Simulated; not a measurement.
# SnO₂: a line through an energy map, part 2 of 4

Aim: follow the energy of SnO₂ (Fd-3m, No. 227; 12 atoms in the cell) along one coordinate, shift of Sn1 along [0 0 1], with the other held at shift of Sn1 along [1 0 0] = −0.880 Å.

DFT LDA, scalar-relativistic, plane waves, PAW.

## Step 5: The run at (−0.880 Å, −0.704 Å)

The input, input.yaml:

```yaml
crystal:
  lattice:
    - [0.0, 4.4289551266, 4.4289551266]
    - [4.4289551266, 0.0, 4.4289551266]
    - [4.4289551266, 4.4289551266, 0.0]
  atoms:
    - { symbol: Sn, position: [0.1448692462, -0.0538232162, 0.6051307538] }
    - { symbol: Sn, position: [0.625, 0.125, 0.125] }
    - { symbol: Sn, position: [0.125, 0.625, 0.125] }
    - { symbol: Sn, position: [0.125, 0.125, 0.125] }
    - { symbol: O, position: [0.8907311159, 0.8907311159, 0.8907311159] }
    - { symbol: O, position: [0.8907311159, 0.3278066522, 0.8907311159] }
    - { symbol: O, position: [0.8907311159, 0.8907311159, 0.3278066522] }
    - { symbol: O, position: [0.3278066522, 0.8907311159, 0.8907311159] }
    - { symbol: O, position: [0.9221933478, 0.3592688841, 0.3592688841] }
    - { symbol: O, position: [0.3592688841, 0.3592688841, 0.9221933478] }
    - { symbol: O, position: [0.3592688841, 0.9221933478, 0.3592688841] }
    - { symbol: O, position: [0.3592688841, 0.3592688841, 0.3592688841] }
basis:
  ecutwfc: 420
kpoints:
  mp_grid: { grid: [6, 6, 6] }
hamiltonian:
  xc: lda
  pseudopotentials: { kind: paw, paw: { folder: soft_1 } }
scf:
  occupations: { method: gaussian, width: 0.05 }
output:
  forces: true
  stress: true
  eigenvalues: true
```

Run with:

```console
dft run input.yaml --threads 4 --pin off --max-ram 8192MiB --backend cpu --events-out ev --progress --plain --runs-dir out
```

Log:

```text
Warning: <dir> the record states the generating functional pbe (its physics header spells it `PBE`), which answers neither for hamiltonian.xc's functional nor for the lda family's — results may be inconsistent (PPs are generated against a specific XC)
Warning: <dir> the record states the generating functional pbe (its physics header spells it `PBE`), which answers neither for hamiltonian.xc's functional nor for the lda family's — results may be inconsistent (PPs are generated against a specific XC)
Warning: RAYON_NUM_THREADS=4 ignored (pool sized by the plan → 4); use --threads N
Engine: dft, x86_64-unknown-linux-gnu
Pseudopotentials: kind: paw
Pseudopotential: Sn, paw, valence charge 14, recommended cutoff 420 eV (normal), <dir>
Pseudopotential: O, paw, valence charge 6, recommended cutoff 420 eV (normal), <dir>
Functional definition: SPW92
  exchange = slater_x
  correlation = pw_c
Crystal: 12 atoms, lattice volume = 173.754 Å³
Basis set: ecut = 420 eV, 3479 PW (Γ)
Bands: 64, of which v1, the nominal top of the filled ones, is band 52 counted from 1 (51 counted from 0)
Symmetry: 1 space group operations
Space group: P1 (ITA 1), of the structure as read, at distance tolerance 5.6e-5 Å
k-points: 112 of 216 (time reversal used)
Non-local potential: Sn, projectors of the file, l = 0: 2, l = 1: 2, l = 2: 2, l = 3: 1
Non-local potential: O, projectors of the file, l = 0: 2, l = 1: 2, l = 2: 1
PAW form: soft (Blöchl's): semilocal exchange-correlation on the pseudo side does not see the compensation charge
PAW frozen core: Sn, regenerated for the run's functional, and the local potential with it (the file was generated under x = pbe(κ = 0.804, μ = 0.2195149727645171), c = pbe(β = 0.06672455060314922))
PAW frozen core: O, regenerated for the run's functional, and the local potential with it (the file was generated under x = pbe(κ = 0.804, μ = 0.2195149727645171), c = pbe(β = 0.06672455060314922))
PAW one-centre angular grid: Sn, 590 points (default); XC on 64 Gauss nodes
PAW one-centre angular grid: O, 110 points (default); XC on 64 Gauss nodes
Initial density: superposition of atomic densities (chi_scale 0.1, normalization cell, long waves kept (reshape's long-wave potential 0.15 eV rms))
Initial wavefunctions: pseudopotential atomic-orbital guess
Functional: x = slater, c = lda
SCF iter   1: F=—  HF=-27949.473455 eV  |F-HF|=—  |Δ(HF+E_count)|=         —  Δρ=7.11e-2  dr2=8.01e0  ethr=3.10e-3  ⟨swp⟩=6.0  Hψ=32964  notcnv=0  defer=71
preconditioner: auto → Resta (q_TF=auto, 2.505 Å⁻¹)  ε∞=3.2  [insulator: Δε(μ)=0.819 eV  Ē_g=19.269 eV  σ=0.050 eV  W_gap=1.00  n_scr=58 (ndim 8)  ℏωp=28.7 eV  f_vac=0.123  D(μ)=0.00/eV (n_scr^D=0)  ε∞_Penn≈3.2]
SCF iter   2: F=—  HF=-27947.325520 eV  |F-HF|=—  |Δ(HF+E_count)|=    2.15e0  Δρ=3.18e-2  dr2=1.54e0  ethr=3.10e-3  ⟨swp⟩=3.0  Hψ=15631  notcnv=0  defer=567
SCF iter   3: F=—  HF=-27946.911448 eV  |F-HF|=—  |Δ(HF+E_count)|=   4.14e-1  Δρ=1.61e-2  dr2=4.40e-1  ethr=1.48e-3  ⟨swp⟩=2.7  Hψ=10370  notcnv=0  defer=234
automatic band count: iteration 3 solves 61 bands in place of 64: the levels show a gap, and the empty bands left out lie too high to hold charge; the band table lists the bands solved (type scf.n_extra_bands for more)
SCF iter   4: F=—  HF=-27946.828218 eV  |F-HF|=—  |Δ(HF+E_count)|=   8.32e-2  Δρ=8.46e-3  dr2=1.18e-1  ethr=4.23e-4  ⟨swp⟩=2.7  Hψ=11206  notcnv=0  defer=304
SCF iter   5: F=—  HF=-27946.810854 eV  |F-HF|=—  |Δ(HF+E_count)|=   1.74e-2  Δρ=2.50e-3  dr2=1.01e-2  ethr=1.14e-4  ⟨swp⟩=2.0  Hψ=10089  notcnv=0  defer=192
automatic band count: iteration 5 solves 60 bands in place of 61: the levels show a gap, and the empty bands left out lie too high to hold charge; the band table lists the bands solved (type scf.n_extra_bands for more)
SCF iter   6: F=—  HF=-27946.811340 eV  |F-HF|=—  |Δ(HF+E_count)|=   4.86e-4  Δρ=1.25e-3  dr2=2.45e-3  ethr=9.71e-6  ⟨swp⟩=2.0  Hψ=10323  notcnv=0  defer=192
SCF iter   7: F=—  HF=-27946.811490 eV  |F-HF|=—  |Δ(HF+E_count)|=   1.50e-4  Δρ=5.23e-4  dr2=4.93e-4  ethr=2.36e-6  ⟨swp⟩=2.0  Hψ=9497  notcnv=0  defer=192
SCF iter   8: F=—  HF=-27946.811591 eV  |F-HF|=—  |Δ(HF+E_count)|=   1.01e-4  Δρ=3.09e-4  dr2=1.56e-4  ethr=4.74e-7  ⟨swp⟩=2.0  Hψ=9449  notcnv=0  defer=192
SCF iter   9: F=—  HF=-27946.811592 eV  |F-HF|=—  |Δ(HF+E_count)|=   1.57e-6  Δρ=8.11e-5  dr2=1.09e-5  ethr=1.50e-7  ⟨swp⟩=2.0  Hψ=9445  notcnv=0  defer=192
SCF iter  10: F=—  HF=-27946.811708 eV  |F-HF|=—  |Δ(HF+E_count)|=   1.16e-4  Δρ=4.17e-5  dr2=2.78e-6  ethr=1.05e-8  ⟨swp⟩=2.0  Hψ=9507  notcnv=0  defer=192
SCF iter  11: F=—  HF=-27946.811709 eV  |F-HF|=—  |Δ(HF+E_count)|=   8.70e-7  Δρ=2.71e-5  dr2=1.12e-6  ethr=2.67e-9  ⟨swp⟩=2.0  Hψ=9790  notcnv=0  defer=192
SCF iter  12: F=—  HF=-27946.811709 eV  |F-HF|=—  |Δ(HF+E_count)|=   9.63e-8  Δρ=9.76e-6  dr2=1.51e-7  ethr=1.08e-9  ⟨swp⟩=2.0  Hψ=8283  notcnv=0  defer=192
SCF iter  13: F=-27946.811709 eV  HF=-27946.811709 eV  |F-HF|=1.54e-8  |Δ(HF+E_count)|=   3.59e-8  Δρ=4.38e-6  dr2=3.23e-8  ethr=9.62e-11  ⟨swp⟩=14.3  Hψ=31251  notcnv=0
SCF 1 converged in 13 iterations: F = -27946.811709 eV  dr2 = 3.23e-8
SCF converged after 13 iterations
Free energy (F): -27946.811709 eV
Harris-Foulkes:  -27946.811709 eV  (|F-HF|=1.54e-8)
Internal energy: -27946.810977 eV  (E = F + TS)
E sigma→0 (E₀):  -27946.811343 eV
Entropy (-TS):   -0.000731 eV (-0.061 meV/atom)
Fermi energy:    7.245408 eV
--- Per-component energies (eV) ---
  E_band       = -602.315228
  E_kinetic    = 2039.175882
  E_local      = -9429.089473  (includes V_loc(G=0)·N_el)
  E_nonlocal   = 1043.738783
  E_hartree    = 4233.642869
  E_xc         = -1062.091284
  E_vxc        = -1048.187499  (∫ρ·V_xc dr)
  E_paw        = -18130.312597  (= ΣΔE_a)
  E_vpaw       = -1675.248223  (= ΣTr[D̂ρ^β])
  E_aug_tail   = 0.007563  (compensation charges beyond the density's cutoff)
  E_ewald      = -6644.357657
  E_core_change = 2.474936  (= ΣΔE_core)
  E_smearing   = -0.000731  (= −TS)
  E_closure    = 0.000000  (closes the sum)
  Σ components = -27946.811709   (vs F -27946.811709, Δ=0.00e0)
--- Forces (eV/Å), atoms counted from 1 ---
  atom   1  Sn    25.43804528     3.49893465   -10.29264453
  atom   2  Sn     3.25272769    -0.05539018     4.69996215
  atom   3  Sn     0.93461555     5.33962207    -1.35370797
  atom   4  Sn    -1.99482588    -7.38743167     1.15808695
  atom   5  O      2.97841236     0.13289271    -6.80826088
  atom   6  O      0.27701615     0.82899989    -1.24194114
  atom   7  O     -0.04968997     0.59426898    -0.64940722
  atom   8  O     -0.94952049    -0.44636425    -1.14135164
  atom   9  O     -1.39846699     0.68834073    -0.87192965
  atom  10  O     -0.65009942    -0.36402212    -0.16443799
  atom  11  O    -26.47304518    -2.17381440    16.75911226
  atom  12  O     -1.36520432    -0.65602454    -0.09344003
  max |Σ_I F_I| component: 4.03e-5 eV/Å
--- Stress (GPa, compression-positive) ---
       29.875530       6.562040     -30.754989
        6.562040       3.386961      -5.011816
      -30.754989      -5.011816      20.266096
  P = ⅓ Tr σ = 17.8429 GPa (178.429 kbar)
--- Band table (eV; the first three rows and the last of 112) ---
  k-point 0: bands = ["-20.4130", "-16.4873", "-16.2315", "-15.5865", "-15.5702", "-14.9881", "-14.9421", "-14.4639", "-14.1524", "-14.0763", "-14.0330", "-13.9500", "-13.9289", "-13.8854", "-13.8458", "-13.8043", "-13.7763", "-13.7175", "-13.6485", "-13.6017", "-12.6663", "-12.2665", "-11.1590", "-10.1258", "-9.9617", "-8.7115", "-8.2288", "-8.0721", "-2.9487", "-2.1544", "-0.8879", "0.4105", "0.5387", "0.8366", "1.4462", "1.6922", "2.2811", "2.7164", "3.0331", "3.5013", "3.7264", "4.4129", "4.7933", "5.1197", "5.1860", "5.3878", "5.8080", "5.9804", "6.1597", "6.6502", "6.8399", "7.0722", "7.1911", "10.0614", "10.2449", "10.7804", "11.4482", "11.9550", "12.3144", "13.7502"]
  k-point 1: bands = ["-20.4119", "-16.4860", "-16.2303", "-15.5874", "-15.5708", "-15.0271", "-14.8717", "-14.4658", "-14.1744", "-14.0701", "-14.0346", "-13.9501", "-13.9325", "-13.8830", "-13.8480", "-13.8057", "-13.7766", "-13.7157", "-13.6497", "-13.6026", "-12.8793", "-11.9951", "-11.1621", "-10.2731", "-9.8875", "-8.7171", "-8.2504", "-8.0800", "-2.7970", "-1.9951", "-0.8417", "0.1545", "0.4430", "0.9143", "1.3998", "1.7596", "2.2653", "2.6506", "3.0152", "3.4287", "3.7658", "4.3665", "4.7659", "5.0805", "5.1457", "5.3928", "5.7221", "5.9429", "6.0286", "6.4489", "6.8711", "7.1187", "7.4963", "10.1394", "10.5468", "10.9044", "11.5710", "11.9670", "12.5133", "13.7186"]
  k-point 2: bands = ["-20.4099", "-16.4834", "-16.2282", "-15.5892", "-15.5720", "-15.0574", "-14.7569", "-14.4854", "-14.2206", "-14.0649", "-14.0363", "-13.9509", "-13.9397", "-13.8797", "-13.8516", "-13.8085", "-13.7771", "-13.7125", "-13.6528", "-13.6046", "-13.1028", "-11.6059", "-11.1623", "-10.5402", "-9.8143", "-8.7405", "-8.2730", "-8.1058", "-2.3764", "-1.6026", "-0.9171", "-0.2987", "0.2642", "0.9059", "1.3846", "1.8596", "2.2267", "2.5432", "3.0187", "3.3336", "3.8083", "4.3130", "4.7049", "4.9817", "5.1235", "5.3937", "5.5420", "5.8060", "5.8571", "6.1041", "6.8469", "7.0718", "8.3359", "10.0966", "11.0758", "11.3089", "11.8297", "12.0529", "12.9927", "13.4912"]
  k-point 111: bands = ["-20.4116", "-16.4874", "-16.2295", "-15.5879", "-15.5714", "-14.9244", "-14.6769", "-14.4278", "-14.2873", "-14.1010", "-13.9978", "-13.9768", "-13.9699", "-13.9298", "-13.8952", "-13.8859", "-13.8642", "-13.7203", "-13.7055", "-13.6547", "-12.7196", "-12.0553", "-11.0049", "-10.2523", "-9.4397", "-9.3718", "-8.3761", "-8.0292", "-2.7112", "-1.4035", "-0.6865", "0.3473", "0.4534", "0.9946", "1.6227", "1.8577", "2.2212", "2.7873", "2.9308", "2.9616", "3.4501", "3.5511", "4.3152", "4.6358", "5.1733", "5.4082", "5.5526", "5.6552", "6.0600", "6.2405", "6.7890", "7.1780", "8.6936", "10.3173", "10.9656", "11.5199", "11.8244", "12.0631", "13.1457", "13.9513"]
```

Wall time 29 s (4 threads of AMD EPYC 7R43 (Zen 3), shared host); peak memory 1.1 GiB.

That is 11.1 eV from the zero.

(Continued in part 3 of 4.)
